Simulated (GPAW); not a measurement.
A run of GPAW 26.7.0 is set up as follows.

File run.py:

```python
from ase import Atoms
from ase.eos import EquationOfState
from ase.io import Trajectory
from ase.units import GPa
from gpaw import GPAW, PW

atoms = Atoms(['Si', 'Si', 'Al', 'Al', 'Mg'],
              cell=[[4.0833765636, 0.0, 0.0],
                    [-2.0416882818, 3.5363078373, 0.0],
                    [0.0, 0.0, 6.679463]],
              scaled_positions=[[0.6666666667, 0.3333333333, 0.756335],
                                [0.3333333333, 0.6666666667, 0.243665],
                                [0.6666666667, 0.3333333333, 0.365298],
                                [0.3333333333, 0.6666666667, 0.634702],
                                [0.0, 0.0, 0.0]],
              pbc=True)

traj = Trajectory('eos.traj', 'w')
volumes, energies = [], []
for x in [0.94, 0.96, 0.98, 1.0, 1.02, 1.04, 1.06]:
    a = atoms.copy()
    a.set_cell(atoms.cell * x**(1 / 3), scale_atoms=True)
    calc = GPAW(mode=PW(800),
                xc='LDA',
                kpts={'size': (6, 6, 4), 'gamma': True},
                occupations={'name': 'fermi-dirac', 'width': 0.05},
                nbands=24,
                convergence={'density': 1e-05, 'energy': 1e-05},
                maxiter=150,
                txt=f'eos-{x:.2f}.txt')
    a.calc = calc
    energies.append(a.get_potential_energy(force_consistent=True))
    volumes.append(a.get_volume())
    p = -a.get_stress()[:3].mean() / GPa
    calc.write(f'eos-{x:.2f}.gpw')
    traj.write(a)
    print(f'{x:.2f} {volumes[-1]:10.4f} A^3 {energies[-1]:14.6f} eV {p:9.3f} GPa', flush=True)

v0, e0, B = EquationOfState(volumes, energies, eos='birchmurnaghan').fit()
print(f'V0 = {v0:.4f} A^3, E0 = {e0:.6f} eV, B0 = {B / GPa:.2f} GPa')
```

Potentials or basis: the program's PAW data sets (release 1.2.1) made for this functional, pw.

Launch:

```sh
$ OMP_NUM_THREADS=1 python run.py
```

Question: Predict the equilibrium volume.

Answer: 18.50 Å³/atom.

Question: Predict the pressure derivative of the bulk modulus.

Answer: 4.5.

Question: Predict the bulk modulus at fixed shape and positions.

Answer: 79 GPa.

Energy against volume, from the lowest point:
```csv
volume (Å³/atom),energy (meV/atom)
18.133,1.91
18.519,0.00
18.905,2.05
19.290,7.65
19.676,16.42
20.062,28.02
20.448,42.12
```

Caveat: the cell was scaled at fixed shape and fractional positions, which overstates the stiffness of a crystal with free parameters, most of all of layers and chains.

Time and hardware: the LDA equation of state behind this (5 atoms in its input) took 4.9 min of wall time on one thread of Arm Neoverse V2. The host was shared with other jobs, which can slow a run.
